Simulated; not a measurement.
# TiAsSe3: what a guessed cell relaxes into, part 2 of 3

Aim: relax a trial structure of TiAsSe3 and see where it ends.

DFT PBE, scalar-relativistic, plane waves, PAW. The steps go on from the part before.

**3. Full relaxation**

input.yaml

```yaml
crystal:
  lattice:
    - [5.11439053, 0.0, 0.0]
    - [0.0, 5.11439053, 0.0]
    - [0.0, 0.0, 5.11439053]
  atoms:
    - { symbol: Ti, position: [0.0, 0.0, 0.0], spin: 2.07 }
    - { symbol: As, position: [0.5, 0.5, 0.5] }
    - { symbol: Se, position: [0.5, 0.5, 0.0], spin: -0.12 }
    - { symbol: Se, position: [0.5, 0.0, 0.5], spin: -0.12 }
    - { symbol: Se, position: [0.0, 0.5, 0.5], spin: -0.12 }
basis:
  ecutwfc: 420
kpoints:
  mp_grid: { grid: [8, 8, 8] }
hamiltonian:
  xc: pbe
scf:
  occupations: { method: gaussian, width: 0.1 }
output:
  forces: true
  stress: true
  eigenvalues: true
  populations: true
  write_density: true
  write_potential: true
  elf: true
  volumetric_format: npy
magnetization:
  spin_polarized: true
relax:
  adjacent_minimum: "off"
  f_tol: 0.01
  max_steps: 80
  cell: { stress_tol: 0.05 }
```

Launch:

```bash
dft run input.yaml --threads 1 --pin off --max-ram 2560MiB --backend cpu --events-out ev --progress --plain --runs-dir out
```

What it wrote:

```text
Warning: where an SCF of this run starts from atoms to list the orders of its open shells, Ti (site 0, from 0) starts with 2.00 μB on its 3d shell, in the place of the 2.07 μB that the deck gives it: its open shells can hold no more by Hund's first rule. To start from spheres of the given moment, type scf.initial_density.shell_occupations: []
Warning: RAYON_NUM_THREADS=1 ignored (pool sized by the plan → 1); use --threads N
Engine: dft, aarch64-unknown-linux-gnu
Pseudopotentials: kind: paw
Pseudopotential: Ti, paw, valence charge 12, recommended cutoff 420 eV (normal), Ti.paw
Pseudopotential: As, paw, valence charge 15, recommended cutoff 420 eV (normal), As.paw
Pseudopotential: Se, paw, valence charge 16, recommended cutoff 420 eV (normal), Se.paw
Functional definition: PBE
  parameter kappa = 0.804
  parameter beta = 0.06672455060314922
  exchange = pbe_x(kappa = kappa, mu = beta*pi^2/3)
  correlation = pbe_c(beta = beta)
Crystal: 5 atoms, lattice volume = 133.777 Å³
Basis set: ecut = 420 eV, 2601 PW (Γ), exchange–correlation on 72×72×72 points (8 copies of the dense FFT grid, shifted against one another)
Bands: 47, of which v1, the nominal top of the filled ones, is band 38 counted from 1 (37 counted from 0)
Symmetry: 48 space group operations
Space group: Pm-3m (ITA 221), of the structure as read, at distance tolerance 5.1e-5 Å
Magnetic group: BNS 221.92 (UNI 1594), of the structure as read, at distance tolerance 5.1e-5 Å
k-points: 35 of 512
Non-local potential: Ti, projectors of the file, l = 0: 3, l = 1: 2, l = 2: 3, l = 3: 1
Non-local potential: As, projectors of the file, l = 0: 2, l = 1: 2, l = 2: 3, l = 3: 1
Non-local potential: Se, projectors of the file, l = 0: 2, l = 1: 2, l = 2: 3, l = 3: 1
PAW form: soft (Blöchl's): semilocal exchange-correlation on the pseudo side does not see the compensation charge
PAW one-centre angular grid: Ti, 590 points (default); XC on 64 Gauss nodes
PAW one-centre angular grid: As, 590 points (default); XC on 64 Gauss nodes
PAW one-centre angular grid: Se, 590 points (default); XC on 64 Gauss nodes
Initial density: superposition of atomic densities (chi_scale 0.1, normalization cell, long waves kept (reshape's long-wave potential 0.01 eV rms))
Starting moments: Σ|m| = 2.43 μB on 4 of 5 sites
Initial wavefunctions: pseudopotential atomic-orbital guess
Functional: x = pbe(κ = 0.804, μ = 0.2195149727645171), c = pbe(β = 0.06672455060314922)
SCF iter   1: F=—  HF=-23760.827000 eV  |F-HF|=—  |Δ(HF+E_count)|=         —  Δρ=3.87e-2 (↑3.87e-2 ↓1.93e-2)  dr2=8.93e0  dr2_m=1.68e-1  M=2.015 μB ∫|m|=2.899 μB  β_m=0.30  ethr=3.10e-3  ⟨swp⟩=6.1  Hψ=12281  notcnv=0
Mixer restart at iter 1: flushing history
preconditioner: auto → Kerker (q_TF=auto, 2.477 Å⁻¹)  [metal: Δε(μ)=0.002 eV  Ē_g=7.295 eV  σ=0.100 eV  W_gap=0.01  n_scr=32 (ndim 8)  ℏωp=16.7 eV  f_vac=0.005  D(μ)=7.02/eV (n_scr^D=80)]
spin=Collinear: Kerker preconditioning applied to the charge; magnetization (m = ρ↑ − ρ↓) channel mixes plain (no charge-response kernel on spin).
SCF iter   2: F=—  HF=-23760.872544 eV  |F-HF|=—  |Δ(HF+E_count)|=   4.55e-2  Δρ=2.01e-2 (↑2.01e-2 ↓1.29e-2)  dr2=3.36e0  dr2_m=3.89e-2  M=1.860 μB ∫|m|=2.896 μB  β_m=0.47  ethr=3.10e-3  ⟨swp⟩=2.9  Hψ=5997  notcnv=0  defer=158
SCF iter   3: F=—  HF=-23760.702161 eV  |F-HF|=—  |Δ(HF+E_count)|=   1.70e-1  Δρ=9.88e-3 (↑9.88e-3 ↓6.00e-3)  dr2=2.45e-1  dr2_m=3.34e-2  M=1.500 μB ∫|m|=2.875 μB  β_m=0.73  ethr=3.10e-3  ⟨swp⟩=2.9  Hψ=4429  notcnv=0  defer=157
SCF iter   4: F=—  HF=-23760.937149 eV  |F-HF|=—  |Δ(HF+E_count)|=         —  Δρ=1.02e-2 (↑1.02e-2 ↓2.01e-3)  dr2=3.39e-1  dr2_m=2.88e-2  M=1.195 μB ∫|m|=2.583 μB  β_m=0.73  ethr=3.26e-4  ⟨swp⟩=2.4  Hψ=6277  notcnv=0  defer=148
Mixer restart at iter 4: flushing history
SCF iter   5: F=—  HF=-23760.944848 eV  |F-HF|=—  |Δ(HF+E_count)|=   7.70e-3  Δρ=3.77e-3 (↑3.77e-3 ↓1.96e-3)  dr2=4.12e-2  dr2_m=3.67e-3  M=1.238 μB ∫|m|=2.661 μB  β_m=0.74  ethr=3.26e-4  ⟨swp⟩=2.6  Hψ=6498  notcnv=0  defer=148
SCF iter   6: F=—  HF=-23760.935692 eV  |F-HF|=—  |Δ(HF+E_count)|=   9.16e-3  Δρ=1.83e-3 (↑1.83e-3 ↓9.83e-4)  dr2=8.08e-3  dr2_m=1.13e-3  M=1.251 μB ∫|m|=2.682 μB  β_m=0.87  ethr=5.49e-5  ⟨swp⟩=2.0  Hψ=6571  notcnv=0  defer=150
SCF iter   7: F=—  HF=-23760.941844 eV  |F-HF|=—  |Δ(HF+E_count)|=   6.15e-3  Δρ=1.72e-3 (↑1.72e-3 ↓3.86e-4)  dr2=7.65e-3  dr2_m=7.91e-4  M=1.275 μB ∫|m|=2.742 μB  β_m=0.87  ethr=1.08e-5  ⟨swp⟩=2.0  Hψ=5140  notcnv=0  defer=152
SCF iter   8: F=—  HF=-23760.943049 eV  |F-HF|=—  |Δ(HF+E_count)|=   1.20e-3  Δρ=4.70e-4 (↑4.70e-4 ↓1.60e-4)  dr2=6.08e-4  dr2_m=4.43e-5  M=1.271 μB ∫|m|=2.733 μB  β_m=0.93  ethr=1.02e-5  ⟨swp⟩=2.0  Hψ=4665  notcnv=0  defer=152
SCF iter   9: F=—  HF=-23760.943115 eV  |F-HF|=—  |Δ(HF+E_count)|=   6.64e-5  Δρ=4.13e-4 (↑4.13e-4 ↓7.57e-5)  dr2=4.32e-4  dr2_m=4.60e-5  M=1.267 μB ∫|m|=2.722 μB  β_m=0.91  ethr=8.11e-7  ⟨swp⟩=2.0  Hψ=5946  notcnv=0  defer=153
SCF iter  10: F=—  HF=-23760.943167 eV  |F-HF|=—  |Δ(HF+E_count)|=   5.14e-5  Δρ=2.00e-4 (↑2.00e-4 ↓4.28e-5)  dr2=1.10e-4  dr2_m=1.08e-5  M=1.268 μB ∫|m|=2.723 μB  β_m=0.96  ethr=5.76e-7  ⟨swp⟩=1.5  Hψ=3413  notcnv=0  defer=153
SCF iter  11: F=—  HF=-23760.943181 eV  |F-HF|=—  |Δ(HF+E_count)|=   1.43e-5  Δρ=4.16e-5 (↑4.16e-5 ↓1.76e-5)  dr2=7.65e-6  dr2_m=4.07e-7  M=1.269 μB ∫|m|=2.725 μB  β_m=0.81  ethr=1.46e-7  ⟨swp⟩=2.0  Hψ=3935  notcnv=0  defer=153
SCF iter  12: F=—  HF=-23760.943175 eV  |F-HF|=—  |Δ(HF+E_count)|=   6.48e-6  Δρ=7.85e-6 (↑7.85e-6 ↓5.99e-6)  dr2=3.24e-7  dr2_m=1.44e-8  M=1.270 μB ∫|m|=2.726 μB  β_m=0.90  ethr=1.02e-8  ⟨swp⟩=2.0  Hψ=5883  notcnv=0  defer=153
SCF iter  13: F=—  HF=-23760.943175 eV  |F-HF|=—  |Δ(HF+E_count)|=   2.95e-7  Δρ=2.82e-6 (↑2.82e-6 ↓1.60e-6)  dr2=4.87e-8  dr2_m=1.93e-9  M=1.270 μB ∫|m|=2.726 μB  β_m=0.95  ethr=4.32e-10  ⟨swp⟩=2.0  Hψ=3954  notcnv=0  defer=153
SCF iter  14: F=—  HF=-23760.943175 eV  |F-HF|=—  |Δ(HF+E_count)|=   2.89e-8  Δρ=6.12e-6 (↑6.12e-6 ↓1.19e-6)  dr2=1.59e-7  dr2_m=8.68e-9  M=1.270 μB ∫|m|=2.726 μB  β_m=0.98  ethr=6.49e-11  ⟨swp⟩=2.0  Hψ=3856  notcnv=0  defer=153
SCF iter  15: F=-23760.943175 eV  HF=-23760.943175 eV  |F-HF|=2.38e-8  |Δ(HF+E_count)|=   6.94e-9  Δρ=2.58e-6 (↑2.58e-6 ↓5.66e-7)  dr2=2.61e-8  dr2_m=1.52e-9  M=1.270 μB ∫|m|=2.726 μB  ethr=6.49e-11  ⟨swp⟩=10.6  Hψ=18092  notcnv=0
SCF 1 converged in 15 iterations: F = -23760.943175 eV  dr2 = 2.61e-8
relax step   1: F+E_penalty+E_count = -23760.94317492 eV  Δ(F+E_penalty+E_count) = +0.000e0 eV  max|allowed force component| = 5.575e-30 eV/Å  Δτ_max = 0.0000 Å  P = -3.478 GPa  Ω = 133.777 Å³  (15 SCF iters, dr2 threshold 1.00e-7 eV, accepted)
[... 19 lines left out ...]
relax step   2: F+E_penalty+E_count = -23761.06063843 eV  Δ(F+E_penalty+E_count) = -1.175e-1 eV  max|allowed force component| = 1.880e-30 eV/Å  Δτ_max = 0.0000 Å  P = -0.243 GPa  Ω = 124.297 Å³  energy of the carried Pulay correction = +7.527e-4 eV  (9 SCF iters, dr2 threshold 5.00e-7 eV, accepted)
[... 14 lines left out ...]
relax step   3: F+E_penalty+E_count = -23761.06112209 eV  Δ(F+E_penalty+E_count) = -4.837e-4 eV  max|allowed force component| = 1.104e-30 eV/Å  Δτ_max = 0.0000 Å  P = +0.036 GPa  Ω = 123.638 Å³  energy of the carried Pulay correction = +8.070e-4 eV  (9 SCF iters, dr2 threshold 1.48e-7 eV, accepted)
[... 15 lines left out ...]
relax step   4: F+E_penalty+E_count = -23761.06027540 eV  Δ(F+E_penalty+E_count) = +8.467e-4 eV  max|allowed force component| = 1.039e-30 eV/Å  Δτ_max = 0.0000 Å  P = +0.037 GPa  Ω = 123.638 Å³  stress off target by 3.65e-2 GPa  SCF on the basis re-selected at this cell (its energy is not comparable with the rows above)  (10 SCF iters)
basis re-selected at this cell: Δ(F+E_penalty+E_count) = +8.467e-4 eV, ΔP = +0.001 GPa vs the last step (what re-selecting the basis moved, of the pressure what is left beyond the Pulay correction that the steps carried, after the strain that the cell walked since its last selection, with what the two solves' SCF thresholds leave and, on support functions, any second-order correction that the steps lacked; it is no measure of the basis error at this ecutwfc). This SCF's stress stands 3.65e-2 GPa from its target on what of the cell is left free (relax.cell.stress_tol is 5.00e-2 GPa) and its largest allowed force component is 1.04e-30 eV/Å (relax.f_tol is 1.00e-2 eV/Å): within both
SCF converged after 10 iterations
Magnetization: 1.2634 μB (38.1317 up, 36.8683 down)
Absolute magnetization: 2.5631 μB (∫|ρ↑−ρ↓|, with the PAW one-centre terms)
Spin contamination: 0.3294 ħ² per cell (⟨S²⟩ above its minimum at these occupations)
Per-site moments (μB) at R_I (Å): [(1.7624329092432687, 1.453092699842402), (-0.00956789737365637, 1.027491701751231), (-0.13958267533991142, 1.027491701751231), (-0.1395826753399104, 1.027491701751231), (-0.13958267533991137, 1.027491701751231)]
Free energy (F): -23761.060275 eV
Harris-Foulkes:  -23761.060275 eV  (|F-HF|=7.28e-12)
Internal energy: -23761.050983 eV  (E = F + TS)
E sigma→0 (E₀):  -23761.055629 eV
Entropy (-TS):   -0.009293 eV (-1.859 meV/atom)
Fermi energy:    8.391641 eV
--- Per-component energies (eV) ---
  E_band       = -1624.266702
  E_kinetic    = 724.220053
  E_local      = -10662.103987  (includes V_loc(G=0)·N_el)
  E_nonlocal   = -2442.217461
  E_hartree    = 5266.205003
  E_xc         = -486.089132
  E_vxc        = -491.305581  (∫ρ·V_xc dr)
  E_paw        = -8618.884987  (= ΣΔE_a)
  E_vpaw       = 714.731974  (= ΣTr[D̂ρ^β])
  E_aug_tail   = -0.001695  (compensation charges beyond the density's cutoff)
  E_ewald      = -7542.178776
  E_smearing   = -0.009293  (= −TS)
  E_closure    = -0.000000  (closes the sum)
  Σ components = -23761.060275   (vs F -23761.060275, Δ=0.00e0)
--- Forces (eV/Å), atoms counted from 1 ---
  atom   1  Ti    -0.00000000     0.00000000    -0.00000000
  atom   2  As     0.00000000    -0.00000000     0.00000000
  atom   3  Se     0.00000000     0.00000000     0.00000000
  atom   4  Se     0.00000000    -0.00000000     0.00000000
  atom   5  Se     0.00000000    -0.00000000    -0.00000000
  max |Σ_I F_I| component: 1.31e-31 eV/Å
--- Stress (GPa, compression-positive) ---
        0.036512      -0.000000      -0.000000
       -0.000000       0.036512       0.000000
       -0.000000       0.000000       0.036512
  P = ⅓ Tr σ = 0.0365 GPa (0.365 kbar)
--- Band table (eV; the first three rows and the last of 70) ---
  k-point 0 ↑: bands = ["-49.9827", "-39.1438", "-39.1421", "-39.1421", "-39.1010", "-39.1010", "-39.1010", "-39.0983", "-39.0983", "-39.0983", "-38.9914", "-38.9914", "-38.9914", "-38.9912", "-38.9912", "-38.9900", "-28.0686", "-28.0686", "-28.0540", "-28.0540", "-28.0540", "-26.2345", "-26.2345", "-26.2345", "-6.9511", "-3.5141", "-3.5141", "0.6745", "1.9901", "1.9901", "1.9901", "7.3203", "7.3203", "7.3203", "7.4010", "7.4010", "7.4010", "7.8393", "7.8393", "8.4541", "8.4541", "8.4541", "8.8235", "13.6619", "13.6619", "13.6619", "14.4943"]
[... 3 lines left out ...]
--- Relaxed structure (3 steps of the walk, 3 accepted, 1 SCFs on fresh bases) ---
  F+E_penalty+E_count = -23761.06027540 eV   max|allowed force component| = 1.039e-30 eV/Å   (the final SCF, on the basis selected at the relaxed cell)
  cell:  # Å, volume = 123.6383 Å³
    - [4.981777947884757, -8.9876730738071e-34, 6.4197664812907865e-34]
    - [-8.345696425678021e-34, 4.981777947884757, 0.0]
    - [6.4197664812907865e-34, 0.0, 4.981777947884757]
  atoms:
    - { symbol: Ti, position: [8.786651137693217e-35, 6.276179384094197e-37, -8.629746653091527e-36] }
    - { symbol: As, position: [0.5, 0.5, 0.5] }
    - { symbol: Se, position: [0.5, 0.5, 1.5690448460153382e-36] }
    - { symbol: Se, position: [0.5, 3.177315813186681e-36, 0.5] }
    - { symbol: Se, position: [-3.7657076304409524e-35, 0.5, 0.5] }
--- Löwdin populations: 5 sites ---
  site symbol       q [e]    m [muB]
     0     Ti     11.0484     1.9507
     1     As     14.5730    -0.0110
     2     Se     16.3567    -0.2310
     3     Se     16.3567    -0.2310
     4     Se     16.3567    -0.2310
  spilling = 0.004114 (of n_electrons = 75.000000)
```

Wall time 3.1 min (1 thread of Arm Neoverse V1, shared host); peak memory 0.65 GiB.

The steps of the relaxation:

| step | energy from step 1 (eV/cell) | largest force component (eV/Å) | pressure (GPa) | volume (Å³) |
| --- | --- | --- | --- | --- |
| 1 | 0.0000 | 0.0000 | -3.48 | 133.78 |
| 2 | -0.1175 | 0.0000 | -0.24 | 124.30 |
| 3 | -0.1179 | 0.0000 | 0.04 | 123.64 |
| 4 | -0.1171 | 0.0000 | 0.04 | 123.64 |

Step 1 is the start. Step 4 repeats the geometry before it on a plane-wave basis chosen anew for that cell, so its energy need not be comparable with the rows above.

|  | before | after | change |
| --- | --- | --- | --- |
| a (Å) | 5.114 | 4.982 | -2.6 % |
| b (Å) | 5.114 | 4.982 | -2.6 % |
| c (Å) | 5.114 | 4.982 | -2.6 % |
| volume (Å³/atom) | 26.76 | 24.73 | -7.6 % |
| shortest distance (Å) | 2.557 | 2.491 | -2.6 % |
| space group (0.01 Å) | Pm-3m | Pm-3m | same |

The run keeps the 48 symmetry operations of the start, so it could not have lowered the symmetry.

Site by site:

```
atom  moment in the atom's sphere (μB)  Löwdin electrons
 Ti1                              1.76             11.05
 As2                             -0.01             14.57
 Se3                             -0.14             16.36
 Se4                             -0.14             16.36
 Se5                             -0.14             16.36
```

The Löwdin counts miss 0.31 of the 75 electrons, which the atomic orbitals do not span, so they are no charges.

Density in a lattice plane of the grid's cell (edges 4.98 and 4.98 Å, at 0.500 of the third edge), which holds As and Se.

Values in e/Å³, 12 rows by 12 columns:
```
 0.05  0.04  0.07  0.21  0.67  3.48  9.26  3.48  0.67  0.21  0.07  0.04
 0.09  0.07  0.07  0.13  0.33  0.68  0.93  0.68  0.33  0.13  0.07  0.07
 0.27  0.21  0.13  0.12  0.20  0.38  0.49  0.38  0.20  0.12  0.13  0.21
 1.01  0.67  0.33  0.20  0.29  0.62  0.97  0.62  0.29  0.20  0.33  0.67
11.06  3.48  0.68  0.38  0.62  3.74  9.69  3.74  0.62  0.38  0.68  3.48
37.69  9.26  0.93  0.49  0.97  9.69 27.33  9.69  0.97  0.49  0.93  9.26
11.06  3.48  0.68  0.38  0.62  3.74  9.69  3.74  0.62  0.38  0.68  3.48
 1.01  0.67  0.33  0.20  0.29  0.62  0.97  0.62  0.29  0.20  0.33  0.67
 0.27  0.21  0.13  0.12  0.20  0.38  0.49  0.38  0.20  0.12  0.13  0.21
 0.09  0.07  0.07  0.13  0.33  0.68  0.93  0.68  0.33  0.13  0.07  0.07
 0.05  0.04  0.07  0.21  0.67  3.48  9.26  3.48  0.67  0.21  0.07  0.04
 0.05  0.05  0.09  0.27  1.01 11.06 37.69 11.06  1.01  0.27  0.09  0.05
```
Columns run along the first of these edges and rows up along the second, over one cell in 12 and 12 even steps from the bottom left corner. Atoms in the plane (fractional): As at (0.50, 0.50), Se at (0.50, 0.00), Se at (1.00, 0.50).

ELF in the same plane.

Ten even steps from ' ' (0.04) to '@' (0.81):
```
      ..::++%%@@@@@@##==--==##@@@@@@%%++::..    
        ..--**%%@@@@%%##**##%%@@@@%%**--..      
::::..    ..--**##%%%%%%%%%%%%%%##**--..    ..::
**++==::..  ..--++**##%%%%%%##**++--..  ..::==++
@@%%##++::......--==**######**==--......::++##%%
@@@@@@##++--..::--==****##****==--::..--++##@@@@
@@@@@@%%##++----++**##########**++----++##%%@@@@
##%%%%@@%%**++++**##**++++++**##**++++**%%@@%%%%
--==**%%%%##****##**==--::--==**##****##%%%%**==
..::++%%%%%%######**==------==**######%%%%%%++::
--==**%%%%##****##**==--::--==**##****##%%%%**==
##%%%%@@%%**++++**##**++++++**##**++++**%%@@%%%%
@@@@@@%%##++----++**##########**++----++##%%@@@@
@@@@@@##++--..::--==****##****==--::..--++##@@@@
@@%%##++::......--==**######**==--......::++##%%
**++==::..  ..--++**##%%%%%%##**++--..  ..::==++
::::..    ..--**##%%%%%%%%%%%%%%##**--..    ..::
        ..--**%%@@@@%%##**##%%@@@@%%**--..      
      ..::++%%@@@@@@##==--==##@@@@@@%%++::..    
      ..--**@@@@@@%%**::..::**%%@@@@@@**--..    
```
Columns run along the first of these edges and rows up along the second, over one cell in 24 and 20 even steps from the bottom left corner. Atoms in the plane (fractional): As at (0.50, 0.50), Se at (0.50, 0.00), Se at (1.00, 0.50).

Both are smooth fields of the valence electrons: close to the nuclei they are not physical.

Spin density (up less down) in a lattice plane of the grid's cell (edges 4.98 and 4.98 Å, at 0.500 of the third edge), which holds As and Se.

Ten even steps from '0' (-0.04 e/Å³) to '9' (0.06 e/Å³):
```
444443320025652002334444
444443321123332112334444
444444333233333233344444
334444433334443333444443
233334444444444444443333
112333444444444444433321
001233444444444444433210
001233444444444444433210
642234444444444444443224
974334444444444444443347
642234444444444444443224
001233444444444444433210
001233444444444444433210
112333444444444444433321
233334444444444444443333
334444433334443333444443
444444333233333233344444
444443321123332112334444
444443320025652002334444
444443210027972001234444
```
Columns run along the first of these edges and rows up along the second, over one cell in 24 and 20 even steps from the bottom left corner. Atoms in the plane (fractional): As at (0.50, 0.50), Se at (0.50, 0.00), Se at (1.00, 0.50).

Outside the cores ELF peaks at 0.83 beside Se, off the lines to its neighbours, 0.9 Å from Se; 0.61 in the shell around As, 0.8 Å from As.

**4. Relaxation repeated from the relaxed cell**

input.yaml

```yaml
crystal:
  lattice:
    - [4.9817779479, 0.0, 0.0]
    - [0.0, 4.9817779479, 0.0]
    - [0.0, 0.0, 4.9817779479]
  atoms:
    - { symbol: Ti, position: [0.0, 0.0, 0.0], spin: 1.94 }
    - { symbol: As, position: [0.5, 0.5, 0.5] }
    - { symbol: Se, position: [0.5, 0.5, 0.0], spin: -0.15 }
    - { symbol: Se, position: [0.5, 0.0, 0.5], spin: -0.15 }
    - { symbol: Se, position: [0.0, 0.5, 0.5], spin: -0.15 }
basis:
  ecutwfc: 420
kpoints:
  mp_grid: { grid: [8, 8, 8] }
hamiltonian:
  xc: pbe
scf:
  occupations: { method: gaussian, width: 0.1 }
output:
  forces: true
  stress: true
  eigenvalues: true
  populations: true
magnetization:
  spin_polarized: true
relax:
  adjacent_minimum: "off"
  f_tol: 0.01
  max_steps: 80
  cell: { stress_tol: 0.05 }
```

Launch:

```bash
dft run input.yaml --threads 1 --pin off --max-ram 2560MiB --backend cpu --events-out ev --progress --plain --runs-dir out
```

What it wrote (excerpt; [...] marks lines left out):

```text
Warning: RAYON_NUM_THREADS=1 ignored (pool sized by the plan → 1); use --threads N
[...]
Pseudopotentials: kind: paw
Pseudopotential: Ti, paw, valence charge 12, recommended cutoff 420 eV (normal), Ti.paw
Pseudopotential: As, paw, valence charge 15, recommended cutoff 420 eV (normal), As.paw
Pseudopotential: Se, paw, valence charge 16, recommended cutoff 420 eV (normal), Se.paw
Functional definition: PBE
[...]
Crystal: 5 atoms, lattice volume = 123.638 Å³
[...]
    - [0.0, 0.0, 4.9817779479]
  atoms:
    - { symbol: Ti, position: [0.0, 0.0, 0.0] }
    - { symbol: As, position: [0.5, 0.5, 0.5] }
    - { symbol: Se, position: [0.5, 0.5, 0.0] }
    - { symbol: Se, position: [0.5, 0.0, 0.5] }
    - { symbol: Se, position: [0.0, 0.5, 0.5] }
--- Löwdin populations: 5 sites ---
  site symbol       q [e]    m [muB]
     0     Ti     11.0484     1.9507
     1     As     14.5730    -0.0110
     2     Se     16.3567    -0.2310
     3     Se     16.3567    -0.2310
     4     Se     16.3567    -0.2310
  spilling = 0.004114 (of n_electrons = 75.000000)
```

Wall time 86 s (1 thread of Arm Neoverse V1, shared host); peak memory 0.62 GiB.

Relaxation path:

| step | energy from step 1 (eV/cell) | largest force component (eV/Å) | pressure (GPa) | volume (Å³) |
| --- | --- | --- | --- | --- |
| 1 | 0.0000 | 0.0000 | 0.04 | 123.64 |
| 2 | 0.0000 | 0.0000 | 0.04 | 123.64 |

Step 1 is the start. Step 2 repeats the geometry before it on a plane-wave basis chosen anew for that cell, so its energy need not be comparable with the rows above.

|  | before | after | change |
| --- | --- | --- | --- |
| a (Å) | 4.982 | 4.982 | 0.0 % |
| b (Å) | 4.982 | 4.982 | 0.0 % |
| c (Å) | 4.982 | 4.982 | 0.0 % |
| volume (Å³/atom) | 24.73 | 24.73 | 0.0 % |
| shortest distance (Å) | 2.491 | 2.491 | 0.0 % |
| space group (0.01 Å) | Pm-3m | Pm-3m | same |

Forces and stress were held to the start's 48 operations: a distortion of lower symmetry was not tested.

Site by site:

```
atom  moment in the atom's sphere (μB)  Löwdin electrons
 Ti1                              1.76             11.05
 As2                             -0.01             14.57
 Se3                             -0.14             16.36
 Se4                             -0.14             16.36
 Se5                             -0.14             16.36
```

The Löwdin counts miss 0.31 of the 75 electrons, which the atomic orbitals do not span, so they are no charges.

(Part 2 of 3 ends here.)
